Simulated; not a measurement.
# YCo3B2: magnetic order and moments, part 2 of 3

The task, for YCo3B2: make a base run at the listed cell, then find which magnetic order is lowest.

DFT PBE, scalar-relativistic, plane waves, PAW for the base; runs at other levels say so in their headings and inputs. Steps at another level of theory say so in their titles or inputs.

## Step 5: Start: ferrimagnetic in the cell, signs ++-

input.yaml

```yaml
crystal:
  lattice:
    - [5.0330017939, 0.0, 0.0]
    - [-2.5165008969, 4.3587074108, 0.0]
    - [0.0, 0.0, 3.038]
  atoms:
    - { symbol: "Y", position: [0.0, 0.0, 0.0] }
    - { symbol: Co, position: [0.5, 0.0, 0.5], spin: 3.0 }
    - { symbol: Co, position: [0.5, 0.5, 0.5], spin: 3.0 }
    - { symbol: Co, position: [0.0, 0.5, 0.5], spin: -3.0 }
    - { symbol: B, position: [0.3333333333, 0.6666666667, 0.0] }
    - { symbol: B, position: [0.6666666667, 0.3333333333, 0.0] }
basis:
  ecutwfc: 420
kpoints:
  mp_grid: { grid: [12, 12, 12] }
hamiltonian:
  xc: pbe
scf:
  occupations: { method: gaussian, width: 0.1 }
  lower_state_search: "off"
output:
  forces: true
  stress: true
  eigenvalues: true
  populations: true
  write_density: true
  write_potential: true
  elf: true
  volumetric_format: npy
magnetization:
  spin_polarized: true
```

Command:

```bash
$ dft run input.yaml --threads 1 --pin off --max-ram 2560MiB --backend cpu --events-out ev --progress --plain --runs-dir out
```

What it wrote:

```text
Warning: RAYON_NUM_THREADS=1 ignored (pool sized by the plan → 1); use --threads N
Engine: dft, aarch64-unknown-linux-gnu
Pseudopotentials: kind: paw
Pseudopotential: Y, paw, valence charge 11, recommended cutoff 420 eV (normal), Y.paw
Pseudopotential: Co, paw, valence charge 17, recommended cutoff 420 eV (normal), Co.paw
Pseudopotential: B, paw, valence charge 3, recommended cutoff 420 eV (normal), B.paw
Functional definition: PBE
  parameter kappa = 0.804
  parameter beta = 0.06672455060314922
  exchange = pbe_x(kappa = kappa, mu = beta*pi^2/3)
  correlation = pbe_c(beta = beta)
Crystal: 6 atoms, lattice volume = 66.646 Å³
Basis set: ecut = 420 eV, 1301 PW (Γ), exchange–correlation on 72×72×48 points (8 copies of the dense FFT grid, shifted against one another)
Bands: 47, of which v1, the nominal top of the filled ones, is band 34 counted from 1 (33 counted from 0)
Symmetry: 8 space group operations
Space group: Cmmm (ITA 65), of the structure as read, at distance tolerance 4.1e-5 Å
Magnetic group: BNS 65.481 (UNI 579), of the structure as read, at distance tolerance 4.1e-5 Å
k-points: 301 of 1728
Non-local potential: Y, projectors of the file, l = 0: 3, l = 1: 2, l = 2: 2, l = 3: 1
Non-local potential: Co, projectors of the file, l = 0: 3, l = 1: 2, l = 2: 3, l = 3: 1
Non-local potential: B, projectors of the file, l = 0: 2, l = 1: 2, l = 2: 1
PAW form: soft (Blöchl's): semilocal exchange-correlation on the pseudo side does not see the compensation charge
PAW one-centre angular grid: Y, 590 points (default); XC on 64 Gauss nodes
PAW one-centre angular grid: Co, 590 points (default); XC on 64 Gauss nodes
PAW one-centre angular grid: B, 110 points (default); XC on 64 Gauss nodes
Initial density: superposition of atomic densities (chi_scale 0.1, normalization cell, long waves kept (reshape's long-wave potential 0.00 eV rms))
Starting moments: Σ|m| = 9 μB on 3 of 6 sites
Initial wavefunctions: pseudopotential atomic-orbital guess
Functional: x = pbe(κ = 0.804, μ = 0.2195149727645171), c = pbe(β = 0.06672455060314922)
SCF iter   1: F=—  HF=-19541.823434 eV  |F-HF|=—  |Δ(HF+E_count)|=         —  Δρ=1.61e-1 (↑1.61e-1 ↓1.20e-1)  dr2=2.16e1  dr2_m=5.32e0  M=1.781 μB ∫|m|=5.956 μB  β_m=0.30  ethr=3.10e-3  ⟨swp⟩=5.6  Hψ=93919  notcnv=0  defer=459
preconditioner: auto → Kerker (q_TF=auto, 2.737 Å⁻¹)  [metal: Δε(μ)=0.003 eV  Ē_g=10.484 eV  σ=0.100 eV  W_gap=0.02  n_scr=26 (ndim 8)  ℏωp=29.5 eV  f_vac=0.000  D(μ)=4.77/eV (n_scr^D=56)]
spin=Collinear: Kerker preconditioning applied to the charge; magnetization (m = ρ↑ − ρ↓) channel mixes plain (no charge-response kernel on spin).
SCF iter   2: F=—  HF=-19539.862224 eV  |F-HF|=—  |Δ(HF+E_count)|=    1.96e0  Δρ=1.59e-1 (↑1.25e-1 ↓1.59e-1)  dr2=2.64e0  dr2_m=1.16e1  M=1.073 μB ∫|m|=4.609 μB  β_m=0.30  ethr=3.10e-3  ⟨swp⟩=2.7  Hψ=59245  notcnv=0  defer=3515
SCF iter   3: F=—  HF=-19540.283926 eV  |F-HF|=—  |Δ(HF+E_count)|=   4.22e-1  Δρ=1.09e-1 (↑1.09e-1 ↓9.90e-2)  dr2=3.72e-1  dr2_m=6.48e0  M=1.131 μB ∫|m|=4.462 μB  β_m=0.30  ethr=3.10e-3  ⟨swp⟩=2.0  Hψ=43340  notcnv=0  defer=3784
Mixer restart at iter 3: flushing history
spin-set hold released at iteration 3 (the charge has settled, or the pull on large starting moments outlasts its swing): the magnetisation degrees of freedom join the quasi-Newton model from the next iteration; the mixer history was flushed
SCF iter   4: F=—  HF=-19540.722510 eV  |F-HF|=—  |Δ(HF+E_count)|=   4.39e-1  Δρ=9.98e-2 (↑8.04e-2 ↓9.98e-2)  dr2=4.40e-1  dr2_m=4.89e0  M=0.848 μB ∫|m|=3.975 μB  β_m=0.64  ethr=5.48e-4  ⟨swp⟩=2.0  Hψ=32986  notcnv=0  defer=3786
SCF iter   5: F=—  HF=-19544.458320 eV  |F-HF|=—  |Δ(HF+E_count)|=    3.74e0  Δρ=1.96e-1 (↑1.96e-1 ↓1.17e-1)  dr2=4.89e1  dr2_m=1.75e0  M=1.421 μB ∫|m|=2.765 μB  β_m=0.16  ethr=5.48e-4  ⟨swp⟩=3.4  Hψ=61830  notcnv=0  defer=3742  recentre
SCF iter   6: F=—  HF=-19541.381382 eV  |F-HF|=—  |Δ(HF+E_count)|=    3.08e0  Δρ=6.18e-2 (↑5.59e-2 ↓6.18e-2)  dr2=1.36e-1  dr2_m=2.09e0  M=0.602 μB ∫|m|=3.098 μB  β_m=0.40  ethr=5.48e-4  ⟨swp⟩=3.0  Hψ=60387  notcnv=0  defer=3769
SCF iter   7: F=—  HF=-19541.821868 eV  |F-HF|=—  |Δ(HF+E_count)|=   4.40e-1  Δρ=1.41e-2 (↑1.41e-2 ↓8.71e-3)  dr2=6.02e-2  dr2_m=5.93e-2  M=0.223 μB ∫|m|=1.278 μB  β_m=0.49  ethr=2.00e-4  ⟨swp⟩=2.3  Hψ=54119  notcnv=0  defer=3679
SCF iter   8: F=—  HF=-19541.855765 eV  |F-HF|=—  |Δ(HF+E_count)|=   3.39e-2  Δρ=9.45e-3 (↑9.45e-3 ↓8.02e-3)  dr2=6.00e-2  dr2_m=2.50e-2  M=0.163 μB ∫|m|=0.947 μB  β_m=0.75  ethr=8.86e-5  ⟨swp⟩=2.0  Hψ=34641  notcnv=0  defer=3655
SCF iter   9: F=—  HF=-19541.922495 eV  |F-HF|=—  |Δ(HF+E_count)|=   6.67e-2  Δρ=1.58e-2 (↑1.58e-2 ↓1.31e-2)  dr2=3.28e-1  dr2_m=1.56e-2  M=0.087 μB ∫|m|=0.542 μB  β_m=0.53  ethr=8.82e-5  ⟨swp⟩=2.0  Hψ=48873  notcnv=0  defer=3655  recentre
SCF iter  10: F=—  HF=-19541.901635 eV  |F-HF|=—  |Δ(HF+E_count)|=   2.09e-2  Δρ=4.46e-3 (↑2.63e-3 ↓4.46e-3)  dr2=1.99e-2  dr2_m=3.92e-3  M=0.044 μB ∫|m|=0.309 μB  β_m=0.73  ethr=8.82e-5  ⟨swp⟩=2.1  Hψ=48715  notcnv=0  defer=3650
SCF iter  11: F=—  HF=-19541.907792 eV  |F-HF|=—  |Δ(HF+E_count)|=   6.16e-3  Δρ=3.17e-3 (↑3.17e-3 ↓2.70e-3)  dr2=1.28e-2  dr2_m=5.30e-4  M=0.014 μB ∫|m|=0.095 μB  β_m=0.86  ethr=2.93e-5  ⟨swp⟩=2.1  Hψ=37053  notcnv=0  defer=3859
SCF iter  12: F=—  HF=-19541.908040 eV  |F-HF|=—  |Δ(HF+E_count)|=   2.49e-4  Δρ=2.38e-3 (↑2.38e-3 ↓1.66e-3)  dr2=6.99e-3  dr2_m=2.91e-4  M=0.008 μB ∫|m|=0.069 μB  β_m=0.79  ethr=1.88e-5  ⟨swp⟩=1.0  Hψ=24412  notcnv=0  defer=3859
SCF iter  13: F=—  HF=-19541.908675 eV  |F-HF|=—  |Δ(HF+E_count)|=   6.34e-4  Δρ=2.67e-3 (↑2.67e-3 ↓2.49e-3)  dr2=1.39e-2  dr2_m=2.15e-5  M=-0.003 μB ∫|m|=0.013 μB  β_m=0.56  ethr=1.03e-5  ⟨swp⟩=1.6  Hψ=28378  notcnv=0  defer=3859
SCF iter  14: F=—  HF=-19541.907983 eV  |F-HF|=—  |Δ(HF+E_count)|=   6.92e-4  Δρ=9.37e-4 (↑8.69e-4 ↓9.37e-4)  dr2=1.73e-3  dr2_m=1.09e-5  M=-0.001 μB ∫|m|=0.009 μB  β_m=0.78  ethr=1.03e-5  ⟨swp⟩=1.1  Hψ=24487  notcnv=0  defer=3859
SCF iter  15: F=—  HF=-19541.907910 eV  |F-HF|=—  |Δ(HF+E_count)|=   7.31e-5  Δρ=2.39e-4 (↑2.36e-4 ↓2.39e-4)  dr2=1.15e-4  dr2_m=4.73e-6  M=-0.002 μB ∫|m|=0.007 μB  β_m=0.89  ethr=2.55e-6  ⟨swp⟩=1.0  Hψ=24441  notcnv=0  defer=3859
SCF iter  16: F=—  HF=-19541.907900 eV  |F-HF|=—  |Δ(HF+E_count)|=   9.53e-6  Δρ=7.42e-5 (↑2.15e-5 ↓7.42e-5)  dr2=3.20e-6  dr2_m=8.72e-7  M=-0.001 μB ∫|m|=0.003 μB  β_m=0.95  ethr=1.69e-7  ⟨swp⟩=1.3  Hψ=24691  notcnv=0  defer=3859
SCF iter  17: F=—  HF=-19541.907902 eV  |F-HF|=—  |Δ(HF+E_count)|=   1.82e-6  Δρ=6.35e-5 (↑6.35e-5 ↓3.07e-5)  dr2=4.01e-6  dr2_m=2.17e-7  M=-0.001 μB ∫|m|=0.001 μB  β_m=0.85  ethr=4.71e-9  ⟨swp⟩=2.0  Hψ=33845  notcnv=0  defer=3859
SCF iter  18: F=—  HF=-19541.907902 eV  |F-HF|=—  |Δ(HF+E_count)|=   2.52e-7  Δρ=2.69e-5 (↑2.35e-5 ↓2.69e-5)  dr2=1.28e-6  dr2_m=3.48e-8  M=-0.000 μB ∫|m|=0.000 μB  β_m=0.84  ethr=4.71e-9  ⟨swp⟩=1.9  Hψ=29017  notcnv=0  defer=3859
SCF iter  19: F=—  HF=-19541.907902 eV  |F-HF|=—  |Δ(HF+E_count)|=   3.15e-8  Δρ=1.12e-5 (↑1.12e-5 ↓7.66e-6)  dr2=1.62e-7  dr2_m=6.55e-9  M=-0.000 μB ∫|m|=0.000 μB  β_m=0.85  ethr=1.88e-9  ⟨swp⟩=1.1  Hψ=24435  notcnv=0  defer=3859
iter 20 did not close the SCF: its close was put off for a magnetic moment that had not settled (scf_convergence_deferred on its scf_iter line)
SCF iter  20: F=-19541.907902 eV  HF=-19541.907902 eV  |F-HF|=7.88e-8  |Δ(HF+E_count)|=   7.17e-9  Δρ=6.42e-6 (↑6.14e-6 ↓6.42e-6)  dr2=8.47e-8  dr2_m=8.35e-10  M=-0.000 μB ∫|m|=0.000 μB  β_m=0.89  ethr=1.47e-10  ⟨swp⟩=13.0  Hψ=168786  notcnv=0
iter 21 did not close the SCF: its close was put off for a magnetic moment that had not settled (scf_convergence_deferred on its scf_iter line)
SCF iter  21: F=-19541.907902 eV  HF=-19541.907902 eV  |F-HF|=2.75e-8  |Δ(HF+E_count)|=   2.17e-9  Δρ=3.61e-6 (↑3.61e-6 ↓3.61e-6)  dr2=2.86e-8  dr2_m=1.98e-10  M=-0.000 μB ∫|m|=0.000 μB  β_m=0.74  ethr=1.25e-10  ⟨swp⟩=5.2  Hψ=127868  notcnv=0
SCF iter  22: F=-19541.907902 eV  HF=-19541.907902 eV  |F-HF|=9.32e-9  |Δ(HF+E_count)|=  6.69e-10  Δρ=2.15e-6 (↑2.13e-6 ↓2.15e-6)  dr2=1.02e-8  dr2_m=2.04e-11  M=-0.000 μB ∫|m|=0.000 μB  ethr=4.21e-11  ⟨swp⟩=5.2  Hψ=128299  notcnv=0
WARN: the starting moments were not kept: the SCF closed with an absolute magnetisation of 1.3e-5 μB, where they sum to 9 μB in size (3 sites). That is at most 0.1 of that sum. Measured as dr2_m measures the in/out step, that magnetisation stands 1.2e-10 eV from none, at or under the dr2_threshold of 1.0e-7 eV: it is no larger than a step whose dr2_m would equal this threshold. The system may hold no moment; this SCF shows only that its start led to no more than that. To try another start: raise the starting moments (crystal.atoms[].spin, magnetization.per_species, magnetization.initial_magnetization, or on a non-collinear deck that types none of these the spinor_matrix: blocks that start its atoms; where the total moment is fixed, keep their sum and leave initial_magnetization as it is; typed ones take the place of any that the run laid by itself, positive ones on a crystal's lanthanoids without a Hubbard term where scf.initial_density.shell_occupations: [] is typed) or, if the notice of its spin-set hold's release reads "site moments contracting" or "site moments show no strong build", lengthen the hold (scf.mixing.spin_hold: { on: { confirm: 4 } }). Each may lead to a state that holds a moment. A second SCF, from the converged charge density, with the starting moments and any scf.initial_density.shell_occupations laid on it anew, would have followed, and was not run: the deck does not ask for one (magnetization.retry_lost_moments is false, the default). To let it run, set magnetization.retry_lost_moments: true and run the deck again, where that key's refused combinations let it; where memory then withholds it, that run's warning says so.
SCF 1 converged in 22 iterations: F = -19541.907902 eV  dr2 = 1.02e-8
SCF converged after 22 iterations
Magnetization: -0.0000 μB (34.0000 up, 34.0000 down)
Absolute magnetization: 0.0000 μB (∫|ρ↑−ρ↓|, with the PAW one-centre terms)
Spin contamination: 0.0000 ħ² per cell (⟨S²⟩ above its minimum at these occupations)
Per-site moments (μB) at R_I (Å): [(5.39975664420178e-7, 1.1986445379380934), (-4.157911317193526e-6, 0.8670634793902547), (-4.1579113171835934e-6, 0.8670634793902547), (-1.7908948889518842e-6, 0.8670634793315609), (9.625018147019592e-9, 0.8670634793315609), (9.625018094155983e-9, 0.8670634793315609)]
Free energy (F): -19541.907902 eV
Harris-Foulkes:  -19541.907902 eV  (|F-HF|=9.32e-9)
Internal energy: -19541.893222 eV  (E = F + TS)
E sigma→0 (E₀):  -19541.900562 eV
Entropy (-TS):   -0.014680 eV (-2.447 meV/atom)
Fermi energy:    15.855444 eV
--- Per-component energies (eV) ---
  E_band       = -849.089845
  E_kinetic    = 1771.488314
  E_local      = -10835.176803  (includes V_loc(G=0)·N_el)
  E_nonlocal   = 1429.800546
  E_hartree    = 4601.926822
  E_xc         = -718.983621
  E_vxc        = -896.977539  (∫ρ·V_xc dr)
  E_paw        = -7525.842557  (= ΣΔE_a)
  E_vpaw       = -1522.081021  (= ΣTr[D̂ρ^β])
  E_aug_tail   = 0.000202  (compensation charges beyond the density's cutoff)
  E_ewald      = -8265.106125
  E_smearing   = -0.014680  (= −TS)
  E_closure    = -0.000000  (closes the sum)
  Σ components = -19541.907902   (vs F -19541.907902, Δ=0.00e0)
--- Forces (eV/Å), atoms counted from 1 ---
  atom   1  Y      0.00000000     0.00000000     0.00000000
  atom   2  Co     0.00000000     0.00000000    -0.00000000
  atom   3  Co     0.00000000     0.00000000    -0.00000000
  atom   4  Co     0.00000000     0.00000000     0.00000000
  atom   5  B      0.00000874     0.00000505    -0.00000000
  atom   6  B     -0.00000874    -0.00000505     0.00000000
  max |Σ_I F_I| component: 6.55e-29 eV/Å
--- Stress (GPa, compression-positive) ---
       -3.618416      -0.000056      -0.000000
       -0.000056      -3.618351      -0.000000
       -0.000000      -0.000000      -4.739779
  P = ⅓ Tr σ = -3.9922 GPa (-39.922 kbar)
--- Band table (eV; the first three rows and the last of 602) ---
  k-point 0 ↑: bands = ["-78.8774", "-78.8528", "-78.8527", "-42.4690", "-42.2900", "-42.2900", "-42.2134", "-42.1885", "-42.1885", "-41.9194", "-41.9194", "-41.8509", "-25.7603", "-5.8336", "-5.8336", "-5.3172", "5.1942", "9.9484", "10.3612", "10.3612", "11.7978", "12.2211", "12.4917", "13.4868", "13.4868", "14.2017", "14.2017", "15.1631", "15.1631", "15.2836", "15.2836", "15.3601", "15.3601", "15.5283", "16.3947", "17.1950", "17.2199", "17.4494", "17.4494", "21.9681", "21.9681", "22.9682", "22.9682", "23.1857", "23.1857", "23.5773", "23.8523"]
  k-point 1 ↑: bands = ["-78.8773", "-78.8527", "-78.8527", "-42.4688", "-42.2899", "-42.2899", "-42.2149", "-42.1899", "-42.1899", "-41.9193", "-41.9193", "-41.8508", "-25.7501", "-5.8226", "-5.8226", "-5.4135", "5.3034", "9.8544", "10.4733", "10.4733", "11.9297", "12.2571", "12.4827", "13.5090", "13.5090", "13.9633", "13.9633", "15.1763", "15.1763", "15.1781", "15.1781", "15.5017", "15.6407", "15.6407", "16.3955", "16.8247", "17.3960", "17.3960", "17.6125", "21.2599", "21.2599", "22.9482", "22.9482", "23.3156", "23.5780", "24.0865", "24.0865"]
  k-point 2 ↑: bands = ["-78.8771", "-78.8525", "-78.8525", "-42.4685", "-42.2895", "-42.2895", "-42.2189", "-42.1936", "-42.1935", "-41.9190", "-41.9190", "-41.8505", "-25.7220", "-5.7922", "-5.7922", "-5.6689", "5.6250", "9.6413", "10.8027", "10.8027", "12.0251", "12.2517", "12.7108", "13.5222", "13.5222", "13.5683", "13.5683", "15.0870", "15.0870", "15.2128", "15.2128", "15.4302", "15.9232", "15.9232", "16.3045", "16.3974", "17.2242", "17.2242", "18.3458", "20.5572", "20.5572", "22.2959", "22.8914", "22.8914", "23.5627", "25.4054", "25.4054"]
  k-point 300 ↓: bands = ["-78.8680", "-78.8598", "-78.8516", "-42.4070", "-42.3428", "-42.2827", "-42.2262", "-42.2174", "-42.2087", "-41.9237", "-41.9002", "-41.8725", "-25.6048", "-6.6063", "-5.6765", "-5.6666", "8.7362", "8.9598", "9.8526", "11.3908", "11.6916", "12.8845", "12.9340", "12.9424", "13.3904", "13.6976", "13.9803", "14.3704", "14.5655", "14.8162", "15.1784", "15.2967", "15.3031", "15.5636", "15.6761", "15.9068", "17.2791", "18.4076", "19.6671", "19.6807", "20.4064", "21.0830", "21.7153", "23.5999", "23.8811", "24.9431", "25.3809"]
--- Löwdin populations: 6 sites ---
  site symbol       q [e]    m [muB]
     0      Y     10.7483     0.0000
     1     Co     16.4234    -0.0000
     2     Co     16.4234    -0.0000
     3     Co     16.4234    -0.0000
     4      B      3.7957     0.0000
     5      B      3.7957     0.0000
  spilling = 0.005736 (of n_electrons = 68.000000)
```

Run time: 3.7 min. Hardware: 1 thread of Arm Neoverse V2, shared host; peak memory 1.3 GiB.

Per atom:

```csv
atom,Löwdin electrons
Y1,10.75
Co2,16.42
Co3,16.42
Co4,16.42
B5,3.80
B6,3.80
```

The Löwdin counts miss 0.39 of the 68 electrons, which the atomic orbitals do not span, so they are no charges.

Density in a lattice plane of the grid's cell (edges 5.03 and 5.03 Å, at 0.000 of the third edge), which holds Y and B.

Values in e/Å³, 12 rows by 12 columns:
```
3.54 1.82 0.36 0.17 0.23 0.31 0.31 0.23 0.16 0.35 1.79 3.53
1.19 0.36 0.18 0.26 0.42 0.52 0.42 0.25 0.17 0.34 1.13 1.79
0.21 0.17 0.26 0.48 0.58 0.61 0.48 0.25 0.16 0.20 0.34 0.35
0.17 0.23 0.42 0.58 0.31 0.60 0.42 0.23 0.17 0.16 0.17 0.16
0.22 0.31 0.52 0.61 0.60 0.52 0.31 0.23 0.23 0.25 0.25 0.23
0.24 0.31 0.42 0.48 0.42 0.31 0.24 0.31 0.42 0.48 0.42 0.31
0.22 0.23 0.25 0.25 0.23 0.23 0.31 0.52 0.60 0.61 0.52 0.31
0.17 0.16 0.17 0.16 0.17 0.23 0.42 0.60 0.31 0.58 0.42 0.23
0.21 0.35 0.34 0.20 0.16 0.25 0.48 0.61 0.58 0.48 0.26 0.17
1.19 1.79 1.13 0.34 0.17 0.25 0.42 0.52 0.42 0.26 0.18 0.36
3.54 3.53 1.79 0.35 0.16 0.23 0.31 0.31 0.23 0.17 0.36 1.82
3.12 3.54 1.19 0.21 0.17 0.22 0.24 0.22 0.17 0.21 1.19 3.54
```
Columns run along the first of these edges and rows up along the second, over one cell in 12 and 12 even steps from the bottom left corner. Atoms in the plane (fractional): Y at (0.00, 0.00), B at (0.33, 0.67), B at (0.67, 0.33).

ELF in the same plane.

Values, 12 rows by 12 columns:
```
0.78 0.80 0.23 0.16 0.40 0.49 0.49 0.40 0.15 0.22 0.81 0.79
0.70 0.23 0.15 0.47 0.62 0.63 0.63 0.48 0.13 0.20 0.71 0.81
0.10 0.16 0.47 0.57 0.25 0.26 0.61 0.48 0.15 0.09 0.20 0.22
0.21 0.40 0.62 0.25 0.01 0.26 0.63 0.40 0.22 0.15 0.13 0.15
0.33 0.49 0.63 0.26 0.26 0.62 0.50 0.34 0.40 0.48 0.48 0.40
0.36 0.49 0.63 0.61 0.63 0.50 0.36 0.50 0.63 0.61 0.63 0.49
0.33 0.40 0.48 0.48 0.40 0.34 0.50 0.62 0.26 0.26 0.63 0.49
0.21 0.15 0.13 0.15 0.22 0.40 0.63 0.26 0.01 0.25 0.62 0.40
0.10 0.22 0.20 0.09 0.15 0.48 0.61 0.26 0.25 0.57 0.47 0.16
0.70 0.81 0.71 0.20 0.13 0.48 0.63 0.63 0.62 0.47 0.15 0.23
0.78 0.79 0.81 0.22 0.15 0.40 0.49 0.49 0.40 0.16 0.23 0.80
0.33 0.78 0.70 0.10 0.21 0.33 0.36 0.33 0.21 0.10 0.70 0.78
```
Columns run along the first of these edges and rows up along the second, over one cell in 12 and 12 even steps from the bottom left corner. Atoms in the plane (fractional): Y at (0.00, 0.00), B at (0.33, 0.67), B at (0.67, 0.33).

Both are smooth fields of the valence electrons: close to the nuclei they are not physical.

Outside the cores ELF peaks at 0.69 beside B, off the lines to its neighbours, 0.8 Å from B; 0.69 on the B–Co line, 0.7 Å from B.

This run gives -3256.9834 eV/atom at zero smearing, pressure -3.99 GPa and no gap on the mesh. The moments have vanished. The log warns that the starting moments were lost.

## Step 6: The magnetic starts in order of energy

All runs keep the base geometry. Signs run over the atoms with starting moments. Energies are extrapolated to zero smearing. Site moments are spin moments in atom-centred spheres that scale with the neighbour distance.

```csv
start,ends,energy above the lowest (meV/atom),site moments (μB),gap on the mesh (eV),pressure (GPa),CPU time
no spin,non-magnetic (imposed),0.00,none,metal,-4.0,27 s
large parallel starting moments,non-magnetic,0.00,none over 0.05,metal,-4.0,1.7 min
"ferrimagnetic in the cell, signs ++-",non-magnetic,0.00,none over 0.05,metal,-4.0,3.7 min
```

## Step 7: Start: no spin polarisation, with r2SCAN

input.yaml

```yaml
crystal:
  lattice:
    - [5.0330017939, 0.0, 0.0]
    - [-2.5165008969, 4.3587074108, 0.0]
    - [0.0, 0.0, 3.038]
  atoms:
    - { symbol: "Y", position: [0.0, 0.0, 0.0] }
    - { symbol: Co, position: [0.5, 0.0, 0.5] }
    - { symbol: Co, position: [0.5, 0.5, 0.5] }
    - { symbol: Co, position: [0.0, 0.5, 0.5] }
    - { symbol: B, position: [0.3333333333, 0.6666666667, 0.0] }
    - { symbol: B, position: [0.6666666667, 0.3333333333, 0.0] }
basis:
  ecutwfc: 500
kpoints:
  mp_grid: { grid: [12, 12, 12] }
hamiltonian:
  xc: r2scan
scf:
  occupations: { method: gaussian, width: 0.1 }
  lower_state_search: "off"
output:
  forces: true
  stress: true
  eigenvalues: true
```

Command:

```bash
$ dft run input.yaml --threads 1 --pin off --max-ram 2560MiB --backend cpu --events-out ev --progress --plain --runs-dir out
```

What it wrote (excerpt; [...] marks lines left out):

```text
Warning: RAYON_NUM_THREADS=1 ignored (pool sized by the plan → 1); use --threads N
[...]
[... 1 set-up line as earlier in the session ...]
Pseudopotential: Y, paw, valence charge 11, recommended cutoff 500 eV (meta_gga), Y.paw
Pseudopotential: Co, paw, valence charge 17, recommended cutoff 500 eV (meta_gga), Co.paw
Pseudopotential: B, paw, valence charge 3, recommended cutoff 500 eV (meta_gga), B.paw
Functional definition: r2SCAN
[...]
Crystal: 6 atoms, lattice volume = 66.646 Å³
[...]
  atom   3  Co    -0.00000000     0.00000000     0.00000000
  atom   4  Co    -0.00000000    -0.00000000    -0.00000000
  atom   5  B     -0.00000000    -0.00000000     0.00000000
  atom   6  B      0.00000000     0.00000000    -0.00000000
[...]
--- Stress (GPa, compression-positive) ---
       -7.077191      -0.000000      -0.000000
       -0.000000      -7.077191      -0.000000
       -0.000000      -0.000000     -10.328755
  P = ⅓ Tr σ = -8.1610 GPa (-81.610 kbar)
--- Band table (eV; the first three rows and the last of 133) ---
[...]
```

Wall time 44 s (1 thread of Arm Neoverse V2, shared host); peak memory 0.75 GiB.

This run gives -3261.6271 eV/atom at zero smearing, pressure -8.16 GPa and no gap on the mesh.

[end of part 2 of 3]
